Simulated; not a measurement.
# Ge(100) (Fd-3m bulk, slab 7 Å thick) with one adsorbed Cl per surface cell: relaxation and tunnelling images

The task: relax Ge(100) (Fd-3m bulk, slab 7 Å thick) with one adsorbed Cl per surface cell and compute the vacuum tail of its states by energy, as an STM tip samples it, and see how charge moves on adsorption.

Method: DFT PBE, scalar-relativistic, plane waves, PAW.

## (1) The system as given

Symmetry: Pmm2, No. 25, orthorhombic system. The conventional cell has a = 4.000 Å, b = 4.000 Å, c = 26.292 Å, α = 90.00°, β = 90.00°, γ = 90.00°. Around Ge (site symmetry mm2) lie 2 Ge at 2.45 Å. Around Ge (site symmetry mm2) lie 4 Ge at 2.45 Å. Ge (site symmetry mm2) has 1 Cl at 2.22 Å and 2 Ge at 2.45 Å as nearest neighbours. Cl (site symmetry mm2) is surrounded by 1 Ge at 2.22 Å.

Structure file:

```xyz
7
Lattice="4.0005 0.0000 0.0000 0.0000 4.0005 0.0000 0.0000 0.0000 26.2919" Properties=species:S:1:pos:R:3 pbc="T T T"
Ge    0.0000    2.0002    8.5000
Ge    0.0000    0.0000    9.9144
Ge    2.0002    0.0000   11.3288
Ge    2.0002    2.0002   12.7432
Ge    0.0000    2.0002   14.1575
Ge    0.0000    0.0000   15.5719
Cl    0.0000    0.0000   17.7919
```

Slab cut from the bulk at the bulk's listed lattice constants, lower half held.

## (2) Relaxing the atoms

input.yaml reads:

```yaml
crystal:
  lattice:
    - [4.0004849, 0.0, 0.0]
    - [0.0, 4.0004849, 0.0]
    - [0.0, 0.0, 26.2919250611]
  atoms:
    - { symbol: Ge, position: [0.0, 0.5, 0.3232931777] }
    - { symbol: Ge, position: [0.0, 0.0, 0.3770885924] }
    - { symbol: Ge, position: [0.5, 0.0, 0.4308840071] }
    - { symbol: Ge, position: [0.5, 0.5, 0.4846794218] }
    - { symbol: Ge, position: [0.0, 0.5, 0.5384748365] }
    - { symbol: Ge, position: [0.0, 0.0, 0.5922702512] }
    - { symbol: Cl, position: [0.0, 0.0, 0.6767068223], spin: 1.0 }
basis:
  ecutwfc: 420.0
  fft_grid_basis: typed
kpoints:
  mp_grid: { grid: [7, 7, 1] }
hamiltonian:
  xc: pbe
  pseudopotentials: { kind: paw }
scf:
  occupations: { method: gaussian, width: 0.1 }
output:
  forces: true
  eigenvalues: true
  populations: true
efield:
  axis: 3
  dipole_correction: true
  ramp_width: 0.04
magnetization:
  spin_polarized: true
relax:
  adjacent_minimum: "off"
  f_tol: 0.04
  max_steps: 40
  constraints: [{ sites: [0, 1, 2] }]
```

On the command line:

```
> dft run input.yaml --threads 2 --pin off --max-ram 4423MiB --backend cpu --events-out ev --progress --plain --runs-dir out
```

The log of the run, shortened:

```text
Warning: RAYON_NUM_THREADS=2 ignored (pool sized by the plan → 2); use --threads N
[...]
Pseudopotentials: kind: paw
Pseudopotential: Ge, paw, valence charge 14, recommended cutoff 420 eV (normal), Ge.paw
Pseudopotential: Cl, paw, valence charge 7, recommended cutoff 420 eV (normal), Cl.paw
Functional definition: PBE
[...]
Crystal: 7 atoms, lattice volume = 420.773 Å³
Basis set: ecut = 420 eV, 8231 PW (Γ), exchange–correlation on 54×54×360 points (8 copies of the dense FFT grid, shifted against one another)
Bands: 56, of which v1, the nominal top of the filled ones, is band 46 counted from 1 (45 counted from 0)
Symmetry: 4 space group operations
k-points: 16 of 49
[...]
Starting moments: Σ|m| = 1 μB on 1 of 7 sites
[...]
SCF iter   1: F=—  HF=-26848.403498 eV  |F-HF|=—  |Δ(HF+E_count)|=         —  Δρ=1.42e-2 (↑1.13e-2 ↓1.42e-2)  dr2=3.63e0  dr2_m=2.24e-1  M=0.036 μB ∫|m|=0.163 μB  β_m=0.30  ethr=3.10e-3  p=0.000 e·Å  D=1.07e-6 V/Å  ΔV_dip=-0.00 eV  dr2_dipole=3.33e-1  V_vac-E_F(+/−)=5.52/5.52 eV  [...]
spin=Collinear: Resta preconditioning applied to the charge; magnetization (m = ρ↑ − ρ↓) channel mixes plain (no charge-response kernel on spin).
[...]
spin=Collinear: LDOS preconditioning applied to the charge; magnetization (m = ρ↑ − ρ↓) channel mixes plain (no charge-response kernel on spin).
[...]
spin-set hold released at iteration 7 (site moments contracting): the magnetisation degrees of freedom join the quasi-Newton model from the next iteration; the mixer history was flushed
[...]
WARN: the starting moments were not kept: the SCF closed with an absolute magnetisation of 2.5e-3 μB, where they sum to 1 μB in size (1 site). That is at most 0.1 of that sum. Measured as dr2_m measures the in/out step, that magnetisation stands 5.5e-7 eV from none, at or under the [...]
Free energy (F): -26848.158084 eV
[...]
E sigma→0 (E₀):  -26848.151088 eV
Entropy (-TS):   -0.013992 eV (-1.999 meV/atom)
Fermi energy:    -0.291301 eV
Dipole field:    D = -0.003403 V/Å  (p = -0.007913 e·Å, saw-weighted, corrected)
Work function:   Φ+ = 5.2382 eV   Φ− = 5.1487 eV
Levels:          The Fermi level and band energies are counted from a zero that moves with the ramp; work functions are not
[...]
--- Forces (eV/Å), atoms counted from 1 ---
  atom   1  Ge     0.00000000     0.00000000    -0.62448538
  atom   2  Ge     0.00000000     0.00000000     0.15889082
  atom   3  Ge     0.00000000     0.00000000     0.47158006
  atom   4  Ge     0.00000000     0.00000000    -0.00484584
  atom   5  Ge     0.00000000     0.00000000     0.00023085
  atom   6  Ge     0.00000000     0.00000000    -0.00962496
  atom   7  Cl     0.00000000     0.00000000     0.00825372
[...]
--- Band table (eV; the first three rows and the last of 32) ---
[...]
--- Relaxed structure (4 steps of the walk, 4 accepted, 0 SCFs on fresh bases) ---
  F+E_penalty+E_count = -26848.15808441 eV   max|allowed force component| = 9.625e-3 eV/Å
  atoms:
    - { symbol: Ge, position: [0.0, 0.5, 0.32329317769999993] }
    - { symbol: Ge, position: [0.0, 0.0, 0.3770885923999999] }
    - { symbol: Ge, position: [0.5, 0.0, 0.43088400709999997] }
    - { symbol: Ge, position: [0.5, 0.5, 0.48657085094719177] }
    - { symbol: Ge, position: [0.0, 0.5, 0.5443533018361758] }
    - { symbol: Ge, position: [0.0, 0.0, 0.5960164869957182] }
    - { symbol: Cl, position: [0.0, 0.0, 0.6783064263465924] }
--- Löwdin populations: 7 sites ---
  site symbol       q [e]    m [muB]
     0     Ge     13.9695    -0.0000
     1     Ge     14.0166     0.0000
     2     Ge     13.9737     0.0000
     3     Ge     13.9605     0.0000
     4     Ge     14.0154    -0.0000
     5     Ge     13.6831     0.0000
     6     Cl      7.1680     0.0000
  spilling = 0.002343 (of n_electrons = 91.000000)
```

Wall time 2.8 min (2 threads of Intel Xeon Platinum 8259CL at 2.50GHz (Skylake/Cascade Lake), shared host); peak memory 1.1 GiB.

Step by step:

```csv
step,E - E(step 1) (eV/cell),largest force component (eV/Å)
1,0.0000,0.8848
2,-0.0684,0.1707
3,-0.0700,0.0094
4,-0.0700,0.0096
```

Step 1 is the start.

The cell repeats along c, and a dipole correction in the vacuum removes the field between the copies.

Atoms 1, 2, 3 (counted from 1; the input counts from 0) are held at their places.

Read from this run: work function 5.24 eV (top face), 5.15 eV (bottom face); dipole along +c -0.008 e·Å per cell.

## (3) Densities by energy window

The windows are in eV from the zero of bias; a denser mesh resolves them.

input.yaml reads:

```yaml
crystal:
  lattice:
    - [4.0004849, 0.0, 0.0]
    - [0.0, 4.0004849, 0.0]
    - [0.0, 0.0, 26.2919250611]
  atoms:
    - { symbol: Ge, position: [0.0, 0.5, 0.3232931777] }
    - { symbol: Ge, position: [0.0, 0.0, 0.3770885924] }
    - { symbol: Ge, position: [0.5, 0.0, 0.4308840071] }
    - { symbol: Ge, position: [0.5, 0.5, 0.4865708509] }
    - { symbol: Ge, position: [0.0, 0.5, 0.5443533018] }
    - { symbol: Ge, position: [0.0, 0.0, 0.596016487] }
    - { symbol: Cl, position: [0.0, 0.0, 0.6783064263] }
basis:
  ecutwfc: 420.0
  fft_grid_basis: typed
kpoints:
  mp_grid: { grid: [15, 15, 1] }
hamiltonian:
  xc: pbe
  pseudopotentials: { kind: paw }
scf:
  occupations: { method: gaussian, width: 0.1 }
output:
  forces: true
  eigenvalues: true
  band_densities:
    - { e_range: [-2.0, -1.0] }
    - { e_range: [-1.0, -0.5] }
    - { e_range: [-0.5, -0.25] }
    - { e_range: [-0.25, 0.0] }
    - { e_range: [0.0, 0.25] }
    - { e_range: [0.25, 0.5] }
    - { e_range: [0.5, 1.0] }
    - { e_range: [1.0, 1.5] }
  band_residual_tolerance: 1.0e-05
  write_potential: true
  elf: true
  write_density: true
  volumetric_format: npy
efield:
  axis: 3
  dipole_correction: true
  ramp_width: 0.04
checkpoint:
  read: start.run
  write: ck
  compress: false
  write_wavefunctions: false
  write_every: 100000
```

On the command line:

```
> dft run input.yaml --threads 2 --pin off --max-ram 4423MiB --backend cpu --events-out ev --progress --plain --runs-dir out
```

The log of the run:

```text
Warning: checkpoint.read: spin treatment differs: saved collinear, current unpolarized; the saved charge density seeds this run and the saved magnetisation is not carried: this deck is unpolarised; the saved density holds an absolute magnetisation of 3.8e-5 μB; saved orbitals and DFT+U occupations are not carried; the saved PAW projector densities are carried summed over spin
Warning: RAYON_NUM_THREADS=2 ignored (pool sized by the plan → 2); use --threads N
Engine: dft, x86_64-unknown-linux-gnu
[... 4 set-up lines as earlier in the session ...]
  parameter kappa = 0.804
  parameter beta = 0.06672455060314922
  exchange = pbe_x(kappa = kappa, mu = beta*pi^2/3)
  correlation = pbe_c(beta = beta)
Crystal: 7 atoms, lattice volume = 420.773 Å³
Basis set: ecut = 420 eV, 8231 PW (Γ), exchange–correlation on 54×54×360 points (8 copies of the dense FFT grid, shifted against one another)
Bands: 55, of which v1, the nominal top of the filled ones, is band 46 counted from 1 (45 counted from 0)
[... 1 set-up line as earlier in the session ...]
Space group: Pmm2 (ITA 25), of the structure as read, at distance tolerance 7.5e-5 Å
k-points: 64 of 225
Non-local potential: Ge, projectors of the file, l = 0: 2, l = 1: 2, l = 2: 3, l = 3: 1
Non-local potential: Cl, projectors of the file, l = 0: 2, l = 1: 2, l = 2: 2
PAW form: soft (Blöchl's): semilocal exchange-correlation on the pseudo side does not see the compensation charge
PAW one-centre angular grid: Ge, 590 points (default); XC on 64 Gauss nodes
PAW one-centre angular grid: Cl, 110 points (default); XC on 64 Gauss nodes
Initial density: read from a saved state, or passed on in memory by an earlier SCF of this step, an earlier step, the calling program or the single point that the run made first
Initial wavefunctions: pseudopotential atomic-orbital guess
Functional: x = pbe(κ = 0.804, μ = 0.2195149727645171), c = pbe(β = 0.06672455060314922)
iter 1 solved again at ethr=1.09e-5 eV; its pass at ethr=3.10e-3 eV (dr2=9.88e-3 eV) is discarded
SCF iter   1: F=—  HF=-26848.177349 eV  |F-HF|=—  |Δ(HF+E_count)|=         —  Δρ=4.24e-4  dr2=1.17e-2  ethr=1.09e-5  p=-0.008 e·Å  D=-3.40e-3 V/Å  ΔV_dip=0.09 eV  dr2_dipole=4.86e-3  V_vac-E_F(+/−)=5.27/5.18 eV  ⟨swp⟩=2.1  Hψ=21001  notcnv=0
efield: sawtooth ramp at fractional position 0.9800 (handed on by an earlier solve), width 0.0400; the density the first Hamiltonian is built on has a dipole p = -0.008 e·Å; the dipole correction subtracts the counter field D = -3.40e-3 V/Å, which shifts the + side's vacuum level by +0.09 eV against the − side's; the planar-averaged density in the ramp window peaks in size at 2.2e-6 e/Å³
preconditioner: auto → LDOS  [metal: Δε(μ)=0.007 eV  Ē_g=21.217 eV  σ=0.100 eV  W_gap=0.04  n_scr=60 (ndim 8)  ℏωp=17.3 eV  f_vac=0.562  D(μ)=2.21/eV (n_scr^D=8)  β→1.0]
SCF iter   2: F=—  HF=-26848.176736 eV  |F-HF|=—  |Δ(HF+E_count)|=   6.13e-4  Δρ=1.40e-4  dr2=5.47e-4  ethr=1.09e-5  p=-0.011 e·Å  D=-4.92e-3 V/Å  ΔV_dip=0.13 eV  dr2_dipole=2.67e-4  V_vac-E_F(+/−)=5.31/5.18 eV  ⟨swp⟩=1.0  Hψ=3520  notcnv=0
SCF iter   3: F=—  HF=-26848.176712 eV  |F-HF|=—  |Δ(HF+E_count)|=   2.43e-5  Δρ=6.64e-5  dr2=9.90e-5  ethr=6.01e-7  p=-0.009 e·Å  D=-3.92e-3 V/Å  ΔV_dip=0.10 eV  dr2_dipole=3.67e-5  V_vac-E_F(+/−)=5.29/5.18 eV  ⟨swp⟩=2.0  Hψ=4333  notcnv=0
SCF iter   4: F=—  HF=-26848.176874 eV  |F-HF|=—  |Δ(HF+E_count)|=   1.62e-4  Δρ=1.91e-5  dr2=1.25e-5  ethr=1.09e-7  p=-0.009 e·Å  D=-4.08e-3 V/Å  ΔV_dip=0.11 eV  dr2_dipole=2.80e-6  V_vac-E_F(+/−)=5.29/5.19 eV  ⟨swp⟩=2.0  Hψ=6059  notcnv=0
SCF iter   5: F=—  HF=-26848.176874 eV  |F-HF|=—  |Δ(HF+E_count)|=   5.93e-8  Δρ=8.22e-6  dr2=5.05e-7  ethr=1.37e-8  p=-0.009 e·Å  D=-4.03e-3 V/Å  ΔV_dip=0.11 eV  dr2_dipole=1.22e-11  V_vac-E_F(+/−)=5.29/5.19 eV  ⟨swp⟩=2.0  Hψ=5979  notcnv=0
SCF iter   6: F=-26848.176874 eV  HF=-26848.176874 eV  |F-HF|=2.16e-8  |Δ(HF+E_count)|=   1.60e-8  Δρ=1.96e-6  dr2=3.14e-8  ethr=1.10e-10  p=-0.009 e·Å  D=-4.01e-3 V/Å  ΔV_dip=0.11 eV  dr2_dipole=1.04e-10  V_vac-E_F(+/−)=5.29/5.19 eV  ⟨swp⟩=18.8  Hψ=29318  notcnv=0
SCF 1 converged in 6 iterations: F = -26848.176874 eV  dr2 = 3.14e-8
WARN: The output density's exchange-correlation potential varies sharply where the density is thin. Do not read a vacuum level from v_tot or v_xc, or from such a field of the output density. On a cell that repeats whose density bears no net charge and no dipole along the vacuum's axis use v_es (v_loc + v_h of the components); under efield.dipole_correction with no amplitude use v_es + v_field, which holds any external_charges[].barrier, or the levels of the report's work_function block, which leave it out; under a non-zero efield.amplitude the vacuum is tilted and has no level; on a cell that repeats and bears such a dipole with no correction it is tilted too, and efield.dipole_correction with no amplitude gives each side of its ramp a level where efield: is served; in a cell that repeats whose density bears a net charge (total_charge, or a fill off its count) it is curved and has none; of a slab under crystal.periodic whose density bears no net charge use v_es, which has a level on each side, short of where the two are joined; of another it falls or rises all the way out and has none; of a slab beside external_charges read slab_vacuum_level instead, which it has where they leave it neutral. The grid or the basis barely resolves most such structure, and the values can differ between equally converged runs; as a rule a tighter scf.convergence.dr2_threshold does not remove it. Where the density itself ripples (under the LDA too) a higher basis.ecutwfc lessens it. The files hold the spikes' plane waves up to the density's cutoff. Files: v_tot_of_output_density and the like, and their columns of v_z.tsv (output.write_potential); v_xc_of_output_density and the like, and their columns of v_comp_z.tsv (output.write_potential_components). Measured: with its Gaussian average of σ = 0.25 Å subtracted twice, the exchange-correlation potential is over 0.1 eV at 16 of the grid points where the equally averaged density (valence and model cores) is under 1e-3 e/Å³, and 0.438 eV at the most among them, at an averaged density of 8.4e-4 e/Å³. The input density's (outcome.potential() and, of a run that writes arrays, v_tot and v_xc) is over 0.1 eV, so measured, at 24 points of its own thin density, 0.439 eV at the most. See output.write_potential in the manual, Limitations
SCF converged after 6 iterations
Free energy (F): -26848.176874 eV
Harris-Foulkes:  -26848.176874 eV  (|F-HF|=2.16e-8)
Internal energy: -26848.165739 eV  (E = F + TS)
E sigma→0 (E₀):  -26848.171307 eV
Entropy (-TS):   -0.011134 eV (-1.591 meV/atom)
Fermi energy:    -0.335205 eV
Dipole field:    D = -0.004004 V/Å  (p = -0.009310 e·Å, saw-weighted, corrected)
Work function:   Φ+ = 5.2938 eV   Φ− = 5.1885 eV
Levels:          The Fermi level and band energies are counted from a zero that moves with the ramp; work functions are not
--- Per-component energies (eV) ---
  E_band       = -1671.236411
  E_kinetic    = 823.330194
  E_local      = -96444.634766  (includes V_loc(G=0)·N_el)
  E_nonlocal   = 2533.485303
  E_hartree    = 46891.355381
  E_xc         = -556.989386
  E_vxc        = -504.429220  (∫ρ·V_xc dr)
  E_paw        = -12771.405582  (= ΣΔE_a)
  E_vpaw       = -1861.502842  (= ΣTr[D̂ρ^β])
  E_aug_tail   = 0.002066  (compensation charges beyond the density's cutoff)
  E_efield     = 0.000019  (sawtooth field / dipole correction)
  E_vefield    = -0.224922  (∫n·V_field dr)
  E_ewald      = 32676.691032
  E_smearing   = -0.011134  (= −TS)
  E_closure    = 0.000000  (closes the sum)
  Σ components = -26848.176874   (vs F -26848.176874, Δ=0.00e0)
--- Forces (eV/Å), atoms counted from 1 ---
  atom   1  Ge     0.00000000     0.00000000    -0.65351463
  atom   2  Ge     0.00000000     0.00000000     0.19829416
  atom   3  Ge     0.00000000     0.00000000     0.43335080
  atom   4  Ge     0.00000000     0.00000000     0.03892277
  atom   5  Ge     0.00000000     0.00000000    -0.01113478
  atom   6  Ge     0.00000000     0.00000000     0.00141439
  atom   7  Cl     0.00000000     0.00000000    -0.00735835
  max |Σ_I F_I| component: 2.56e-5 eV/Å
--- Band table (eV; the first three rows and the last of 64) ---
  k-point 0: bands = ["-25.6001", "-25.5441", "-25.5383", "-25.5039", "-25.4973", "-25.0996", "-25.0930", "-25.0412", "-25.0344", "-25.0304", "-24.9071", "-24.8615", "-24.8251", "-24.8215", "-24.7948", "-24.7236", "-24.6711", "-24.6457", "-24.6341", "-24.6033", "-24.4731", "-24.4586", "-24.4196", "-24.3914", "-24.3739", "-24.3053", "-24.2857", "-24.2601", "-24.2278", "-24.1647", "-16.3020", "-12.3367", "-11.3797", "-9.7371", "-7.7688", "-5.9574", "-3.8475", "-3.6240", "-3.5137", "-2.5845", "-2.5060", "-1.7612", "-1.4757", "-1.4365", "-0.5120", "0.6944", "0.9025", "1.1372", "1.4385", "1.7713", "2.0075", "2.2857", "3.1388", "3.4579", "4.5160"]
  k-point 1: bands = ["-25.5997", "-25.5447", "-25.5385", "-25.5036", "-25.4973", "-25.0994", "-25.0927", "-25.0414", "-25.0346", "-25.0300", "-24.9070", "-24.8616", "-24.8235", "-24.8216", "-24.7949", "-24.7231", "-24.6724", "-24.6459", "-24.6343", "-24.6031", "-24.4758", "-24.4560", "-24.4196", "-24.3918", "-24.3724", "-24.3048", "-24.2837", "-24.2603", "-24.2328", "-24.1628", "-16.2982", "-12.3017", "-11.3470", "-9.7023", "-7.7888", "-5.9884", "-3.9850", "-3.6785", "-3.5081", "-2.7346", "-2.4778", "-2.1086", "-1.5484", "-1.4173", "-0.5058", "0.8137", "1.0951", "1.1652", "1.6129", "1.8990", "2.2700", "2.2874", "3.0685", "3.4759", "4.5809"]
  k-point 2: bands = ["-25.5987", "-25.5463", "-25.5390", "-25.5035", "-25.4970", "-25.0990", "-25.0914", "-25.0421", "-25.0349", "-25.0295", "-24.9065", "-24.8619", "-24.8222", "-24.8194", "-24.7954", "-24.7219", "-24.6758", "-24.6461", "-24.6349", "-24.6029", "-24.4810", "-24.4509", "-24.4196", "-24.3929", "-24.3684", "-24.3034", "-24.2774", "-24.2608", "-24.2455", "-24.1591", "-16.2877", "-12.1977", "-11.2507", "-9.6003", "-7.8564", "-6.0941", "-4.3583", "-3.8492", "-3.4923", "-3.0388", "-2.7135", "-2.3944", "-1.8118", "-1.3630", "-0.4466", "0.7391", "1.2451", "1.4229", "2.1741", "2.2241", "2.2341", "2.9500", "3.1571", "3.5922", "4.5095"]
  k-point 63: bands = ["-25.5877", "-25.5435", "-25.5403", "-25.5224", "-25.4971", "-25.0721", "-25.0669", "-25.0488", "-25.0477", "-25.0306", "-24.8777", "-24.8539", "-24.8302", "-24.8277", "-24.8255", "-24.6996", "-24.6679", "-24.6463", "-24.6406", "-24.6277", "-24.4899", "-24.4196", "-24.4104", "-24.4054", "-24.3406", "-24.3322", "-24.3048", "-24.2696", "-24.2065", "-24.1653", "-16.1433", "-9.3454", "-8.9982", "-8.8209", "-8.6164", "-8.3647", "-7.6375", "-5.1237", "-4.3924", "-4.2548", "-3.6100", "-3.4129", "-3.1873", "-3.0102", "-1.0511", "-0.9690", "-0.6669", "0.6500", "1.7916", "2.1938", "2.3309", "3.0622", "4.6727", "5.0703", "5.2741"]
--- Band densities, each state counted as filled ---
  window                                       electrons  max residual (eV)  cut levels
  e_range: [-2, -1]                             2.533333             3.5e-9           0
  e_range: [-1, -0.5]                           1.386667             3.3e-9           0
  e_range: [-0.5, -0.25]                        0.924444             3.4e-9           0
  e_range: [-0.25, 0]                           1.057778             3.8e-9           0
  e_range: [0, 0.25]                            0.480000             1.7e-6           0
  e_range: [0.25, 0.5]                          0.231111             2.9e-6           0
  e_range: [0.5, 1]                             1.208889             3.3e-6           0
  e_range: [1, 1.5]                             1.715556             3.5e-6           0
```

Run time: 84 s. Hardware: 2 threads of Intel Xeon Platinum 8259CL at 2.50GHz (Skylake/Cascade Lake), shared host; peak memory 1.3 GiB.

This gives work function 5.29 eV (top face), 5.19 eV (bottom face); dipole along +c -0.009 e·Å per cell.

band_densities.tsv:

```
# window	n_electrons	max_residual_ev	n_cut_levels
# fermi_ev = -0.335205
# range_zeros_ev = -0.335205
# range_zeros_ev: from where a range's energies are measured, in spin up and in spin down where the run solves two channels
e_range_-2_-1	2.533333	3.450e-9	0
e_range_-1_-0.5	1.386667	3.262e-9	0
e_range_-0.5_-0.25	0.924444	3.426e-9	0
e_range_-0.25_0	1.057778	3.824e-9	0
e_range_0_0.25	0.480000	1.682e-6	0
e_range_0.25_0.5	0.231111	2.904e-6	0
e_range_0.5_1	1.208889	3.312e-6	0
e_range_1_1.5	1.715556	3.532e-6	0
```

(Part 1 of 2 ends here.)
